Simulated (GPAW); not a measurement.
# Mn2Ge (F-43m) in GPAW: a series of runs

Runs on Mn2Ge. Level: PBEsol. Tasks: relaxation of cell and atoms.

Everything below comes from runs of GPAW 26.7.0. Logs are shortened: lines on timing, memory, paths and dates and some standing lists are left out, and cuts for length are marked. The log counts tension as positive stress, the text compression.

## (1) The crystal as given

Symmetry: F-43m, No. 216, cubic system. The conventional cell has a = 5.462 Å, b = 5.462 Å, c = 5.462 Å, α = 90.00°, β = 90.00°, γ = 90.00°. Around Ge (site symmetry -43m) lie 4 Mn at 2.37 Å. Mn (site symmetry -43m) has 4 Mn at 2.37 Å as nearest neighbours. Around Mn (site symmetry -43m) lie 4 Ge at 2.37 Å and 4 Mn at 2.37 Å.

The cell comes from a database or a generator and needn't be the stable form of this composition.

## (2) Relaxation of cell and atoms, PBEsol, collinear spin, ferromagnetic start, target pressure 5 GPa, at which the enthalpy is minimised

Contents of run.py:

```python
from ase import Atoms
from ase.filters import FrechetCellFilter
from ase.io import write
from ase.optimize import BFGS
from ase.units import GPa
from gpaw import GPAW, PW, setup_paths

setup_paths.insert(0, '.')

atoms = Atoms(['Ge', 'Mn', 'Mn'],
              cell=[[0.0, 2.730959, 2.730959],
                    [2.730959, 0.0, 2.730959],
                    [2.730959, 2.730959, 0.0]],
              scaled_positions=[[0.75, 0.75, 0.75],
                                [0.25, 0.25, 0.25],
                                [0.0, 0.0, 0.0]],
              pbc=True)
atoms.set_initial_magnetic_moments([0.0, 4.0, 4.0])

calc = GPAW(mode=PW(600),
            xc='PBEsol',
            kpts={'size': (7, 7, 7), 'gamma': True},
            occupations={'name': 'fermi-dirac', 'width': 0.05},
            nbands=32,
            convergence={'density': 1e-05, 'forces': 0.0001},
            maxiter=150,
            txt='gpaw.txt')
atoms.calc = calc
opt = BFGS(FrechetCellFilter(atoms, scalar_pressure=5 * GPa), trajectory='relax.traj', logfile='-')
done = opt.run(fmax=0.02, steps=60)
calc.write('gs.gpw')
write('result.traj', atoms)
print('Converged:', done)
print('Cell:', atoms.cell.cellpar().round(4))
print('Volume:', round(atoms.get_volume(), 4))
print(atoms.get_scaled_positions().round(5))
```

Potentials or basis: PAW data sets generated in the run's folder for this functional, pw.

Launch:

```console
$ gpaw-setup -f PBEsol Ge Mn
$ OMP_NUM_THREADS=1 python run.py
```

gpaw.txt:

```text
__  _  _
 | _ |_)|_||  |
 |__||  | ||/\| - 26.7.0

Input parameters:
  mode=PW(ecut=600.0),
  convergence={'density': 1e-05, 'forces': 0.0001},
  kpts=MonkhorstPack(size=(7, 7, 7), gamma=True),
  maxiter=150,
  nbands=32,
  occupations=Occupations(name='fermi-dirac', width=0.05),
  xc=XC(name='PBEsol')

Diagonalizing LCAO Hamiltonian
Converting LCAO to pw mode

                    Ge

           Mn

       Mn

Atoms  # Å, Bohr magnetons
|   | symbol |        x |        y |        z |    initial magnetic moments |
|---|--------|----------|----------|----------|-----------------------------|
| 0 |     Ge | 4.096438 | 4.096438 | 4.096438 | ( 0.0000,  0.0000,  0.0000) |
| 1 |     Mn | 1.365479 | 1.365479 | 1.365479 | ( 0.0000,  0.0000,  4.0000) |
| 2 |     Mn | 0.000000 | 0.000000 | 0.000000 | ( 0.0000,  0.0000,  4.0000) |

Unit cell  # Å
| periodic |        x |        y |        z |  lengths |    angles |
|----------|----------|----------|----------|----------|-----------|
|      yes | 0.000000 | 2.730959 | 2.730959 | 3.862159 | 60.000000 |
|      yes | 2.730959 | 0.000000 | 2.730959 | 3.862159 | 60.000000 |
|      yes | 2.730959 | 2.730959 | 0.000000 | 3.862159 | 60.000000 |

Number of symmetries: 24
Symmetry operations  # r_c * U_cc + t_c -> r_c
|    | kind |            matrix            |
|----|------|------------------------------|
|  0 |  E   |  1, 0, 0,  0, 1, 0,  0, 0, 1 |
|  1 |  σ   |  1, 0, 0,  0, 0, 1,  0, 1, 0 |
|  2 |  σ   |  1, 0,-1,  0, 1,-1,  0, 0,-1 |
|  3 |  C3  |  1, 0,-1,  0, 0,-1,  0, 1,-1 |
|  4 |  C3  |  1,-1, 0,  0,-1, 1,  0,-1, 0 |
|  5 |  σ   |  1,-1, 0,  0,-1, 0,  0,-1, 1 |
|  6 |  σ   |  0, 1, 0,  1, 0, 0,  0, 0, 1 |
|  7 |  C3  |  0, 1, 0,  0, 0, 1,  1, 0, 0 |
|  8 |  C2  |  0, 1,-1,  1, 0,-1,  0, 0,-1 |
[... 225 lines left out ...]
|         13 |         6.325 |     1.000 |         6.380 |     1.000 |
|         14 |         7.389 |     1.000 |         8.256 |     1.000 |
[... 8 lines left out ...]
|         23 |        17.731 |     0.000 |        17.810 |     0.000 |
|         24 |        17.731 |     0.000 |        17.810 |     0.000 |
|        ... |               |           |               |           |
|         31 |        23.343 |     0.000 |        23.347 |     0.000 |

No gap
No difference between direct/indirect transitions

Stress tensor  # eV/Ang^3
|         x |         y |         z |
|-----------|-----------|-----------|
| -0.004124 | -0.000000 | -0.000000 |
| -0.000000 | -0.004124 |  0.000000 |
| -0.000000 |  0.000000 | -0.004124 |
[... 14 lines left out ...]
       Mn

Atoms  # Å, Bohr magnetons
|   | symbol |         x |        y |         z |    initial magnetic moments |
|---|--------|-----------|----------|-----------|-----------------------------|
| 0 |     Ge |  4.089271 | 4.089271 |  4.089271 | ( 0.0000,  0.0000, -0.0179) |
| 1 |     Mn |  1.363090 | 1.363090 |  1.363090 | ( 0.0000,  0.0000,  1.6008) |
| 2 |     Mn | -0.000000 | 0.000000 | -0.000000 | ( 0.0000,  0.0000, -1.5464) |

Unit cell  # Å
| periodic |        x |        y |        z |  lengths |    angles |
|----------|----------|----------|----------|----------|-----------|
|      yes | 0.000000 | 2.726181 | 2.726181 | 3.855402 | 60.000000 |
|      yes | 2.726181 | 0.000000 | 2.726181 | 3.855402 | 60.000000 |
|      yes | 2.726181 | 2.726181 | 0.000000 | 3.855402 | 60.000000 |

Number of symmetries: 24
Symmetry operations  # r_c * U_cc + t_c -> r_c
|    | kind |            matrix            |
|----|------|------------------------------|
|  0 |  E   |  1, 0, 0,  0, 1, 0,  0, 0, 1 |
|  1 |  σ   |  1, 0, 0,  0, 0, 1,  0, 1, 0 |
|  2 |  σ   |  1, 0,-1,  0, 1,-1,  0, 0,-1 |
|  3 |  C3  |  1, 0,-1,  0, 0,-1,  0, 1,-1 |
|  4 |  C3  |  1,-1, 0,  0,-1, 1,  0,-1, 0 |
|  5 |  σ   |  1,-1, 0,  0,-1, 0,  0,-1, 1 |
|  6 |  σ   |  0, 1, 0,  1, 0, 0,  0, 0, 1 |
|  7 |  C3  |  0, 1, 0,  0, 0, 1,  1, 0, 0 |
|  8 |  C2  |  0, 1,-1,  1, 0,-1,  0, 0,-1 |
[... 203 lines left out ...]
|         13 |         6.381 |     1.000 |         6.437 |     1.000 |
[... 25 lines left out ...]
[... 5 lines left out ...]
       Mn

Atoms  # Å, Bohr magnetons
|   | symbol |        x |         y |         z |    initial magnetic moments |
|---|--------|----------|-----------|-----------|-----------------------------|
| 0 |     Ge | 4.048741 |  4.048741 |  4.048741 | ( 0.0000,  0.0000, -0.0180) |
| 1 |     Mn | 1.349580 |  1.349580 |  1.349580 | ( 0.0000,  0.0000,  1.5578) |
| 2 |     Mn | 0.000000 | -0.000000 | -0.000000 | ( 0.0000,  0.0000, -1.5054) |

Unit cell  # Å
| periodic |        x |         y |         z |  lengths |    angles |
|----------|----------|-----------|-----------|----------|-----------|
|      yes | 0.000000 |  2.699161 |  2.699161 | 3.817190 | 60.000000 |
|      yes | 2.699161 | -0.000000 |  2.699161 | 3.817190 | 60.000000 |
|      yes | 2.699161 |  2.699161 | -0.000000 | 3.817190 | 60.000000 |

Number of symmetries: 24
Symmetry operations  # r_c * U_cc + t_c -> r_c
|    | kind |            matrix            |
|----|------|------------------------------|
|  0 |  E   |  1, 0, 0,  0, 1, 0,  0, 0, 1 |
|  1 |  σ   |  1, 0, 0,  0, 0, 1,  0, 1, 0 |
|  2 |  σ   |  1, 0,-1,  0, 1,-1,  0, 0,-1 |
|  3 |  C3  |  1, 0,-1,  0, 0,-1,  0, 1,-1 |
|  4 |  C3  |  1,-1, 0,  0,-1, 1,  0,-1, 0 |
|  5 |  σ   |  1,-1, 0,  0,-1, 0,  0,-1, 1 |
|  6 |  σ   |  0, 1, 0,  1, 0, 0,  0, 0, 1 |
|  7 |  C3  |  0, 1, 0,  0, 0, 1,  1, 0, 0 |
|  8 |  C2  |  0, 1,-1,  1, 0,-1,  0, 0,-1 |
[... 204 lines left out ...]
|         13 |         6.700 |     1.000 |         6.756 |     1.000 |
|         14 |         7.843 |     1.000 |         8.543 |     1.000 |
[... 8 lines left out ...]
|         23 |        18.419 |     0.000 |        18.481 |     0.000 |
|         24 |        18.419 |     0.000 |        18.481 |     0.000 |
|        ... |               |           |               |           |
|         31 |        24.106 |     0.000 |        24.109 |     0.000 |

Gap: 0.136 eV
Transition (v -> c):
  (s=0, k=19, n=16, [0.43, 0.43, 0.43]) -> (s=1, k=16, n=17, [0.43, 0.43, 0.00])
Direct/indirect transitions are different
Direct gap: 0.525 eV
Transition at: (s=0, k=14, n=16, [0.43, 0.43, -0.29])

Stress tensor  # eV/Ang^3
|         x |         y |         z |
|-----------|-----------|-----------|
| -0.033222 |  0.000000 | -0.000000 |
|  0.000000 | -0.033222 |  0.000000 |
| -0.000000 |  0.000000 | -0.033222 |
[... 14 lines left out ...]
       Mn

Atoms  # Å, Bohr magnetons
|   | symbol |        x |         y |         z |    initial magnetic moments |
|---|--------|----------|-----------|-----------|-----------------------------|
| 0 |     Ge | 4.051882 |  4.051882 |  4.051882 | ( 0.0000,  0.0000, -0.0175) |
| 1 |     Mn | 1.350627 |  1.350627 |  1.350627 | ( 0.0000,  0.0000,  1.3005) |
| 2 |     Mn | 0.000000 | -0.000000 | -0.000000 | ( 0.0000,  0.0000, -1.2663) |

Unit cell  # Å
| periodic |        x |         y |         z |  lengths |    angles |
|----------|----------|-----------|-----------|----------|-----------|
|      yes | 0.000000 |  2.701255 |  2.701255 | 3.820151 | 60.000000 |
|      yes | 2.701255 | -0.000000 |  2.701255 | 3.820151 | 60.000000 |
|      yes | 2.701255 |  2.701255 | -0.000000 | 3.820151 | 60.000000 |

Number of symmetries: 24
Symmetry operations  # r_c * U_cc + t_c -> r_c
|    | kind |            matrix            |
|----|------|------------------------------|
|  0 |  E   |  1, 0, 0,  0, 1, 0,  0, 0, 1 |
|  1 |  σ   |  1, 0, 0,  0, 0, 1,  0, 1, 0 |
|  2 |  σ   |  1, 0,-1,  0, 1,-1,  0, 0,-1 |
|  3 |  C3  |  1, 0,-1,  0, 0,-1,  0, 1,-1 |
|  4 |  C3  |  1,-1, 0,  0,-1, 1,  0,-1, 0 |
|  5 |  σ   |  1,-1, 0,  0,-1, 0,  0,-1, 1 |
|  6 |  σ   |  0, 1, 0,  1, 0, 0,  0, 0, 1 |
|  7 |  C3  |  0, 1, 0,  0, 0, 1,  1, 0, 0 |
|  8 |  C2  |  0, 1,-1,  1, 0,-1,  0, 0,-1 |
[... 202 lines left out ...]
|         13 |         6.675 |     1.000 |         6.732 |     1.000 |
|         14 |         7.812 |     1.000 |         8.523 |     1.000 |
[... 8 lines left out ...]
|         23 |        18.372 |     0.000 |        18.436 |     0.000 |
|         24 |        18.372 |     0.000 |        18.436 |     0.000 |
|        ... |               |           |               |           |
|         31 |        24.054 |     0.000 |        24.058 |     0.000 |

Gap: 0.145 eV
Transition (v -> c):
  (s=0, k=19, n=16, [0.43, 0.43, 0.43]) -> (s=1, k=16, n=17, [0.43, 0.43, 0.00])
Direct/indirect transitions are different
Direct gap: 0.515 eV
Transition at: (s=0, k=14, n=16, [0.43, 0.43, -0.29])

Stress tensor  # eV/Ang^3
|         x |         y |         z |
|-----------|-----------|-----------|
| -0.031020 |  0.000000 |  0.000000 |
|  0.000000 | -0.031020 | -0.000000 |
|  0.000000 | -0.000000 | -0.031020 |

Forces  # eV/Ang
|        x |        y |        z |
|----------|----------|----------|
| -0.00000 | -0.00000 | -0.00000 |  # Ge   0
| -0.00000 | -0.00000 |  0.00000 |  # Mn   1
| -0.00000 | -0.00000 |  0.00000 |  # Mn   2

# Writing to gs.gpw (mode='')
```

Wall time 4.5 min (1 thread of Arm Neoverse V2, shared host); peak memory 0.3 GiB.

Results:

```
Free energy                                            : -25.5594 eV
Relaxed volume                                         : 13.14 Å³/atom
Relaxed cell                                           : a = 3.820 Å, b = 3.820 Å, c = 3.820 Å, α = 60.00°, β = 60.00°, γ = 60.00°
Space group after relaxing (to 0.05 Å)                 : F-43m (No. 216)
Energy change on relaxing (the enthalpy is what falls) : +7.3 meV/atom
Ionic steps                                            : 4
Pressure after relaxing                                : 5.0 GPa
Band gap on the k mesh                                 : 0.15 eV, indirect (least direct gap 0.52 eV)
Net moment                                             : -0.01 μB per cell
Site moments                                           : Ge -0.02; Mn +1.32, -1.28 μB
```

The path:
```
step  energy change (eV)  largest force (eV/Å)  pressure (GPa)  volume (Å³)
   1              0.0000                0.0000            0.66        40.74
   2              0.0013                0.0000            1.29        40.52
   3              0.0250                0.0000            5.32        39.33
   4              0.0220                0.0000            4.97        39.42
```

Final structure:
```
Ge Mn
1.0
     0.00000    2.70125    2.70125
     2.70125    0.00000    2.70125
     2.70125    2.70125    0.00000
Ge Mn
1 2
Direct
  0.75000 0.75000 0.75000
  0.25000 0.25000 0.25000
  0.00000 0.00000 0.00000
```

Caveat: each step starts from the last one's moments, so a moment once lost doesn't come back; the real-space grid changes only in steps as the cell moves; an odd mesh through Γ misses points on the zone boundary, where band edges often lie; the moment fell far below its start of 4 μB, so a state of higher moment may lie lower in energy.

[end of part 1 of 2]
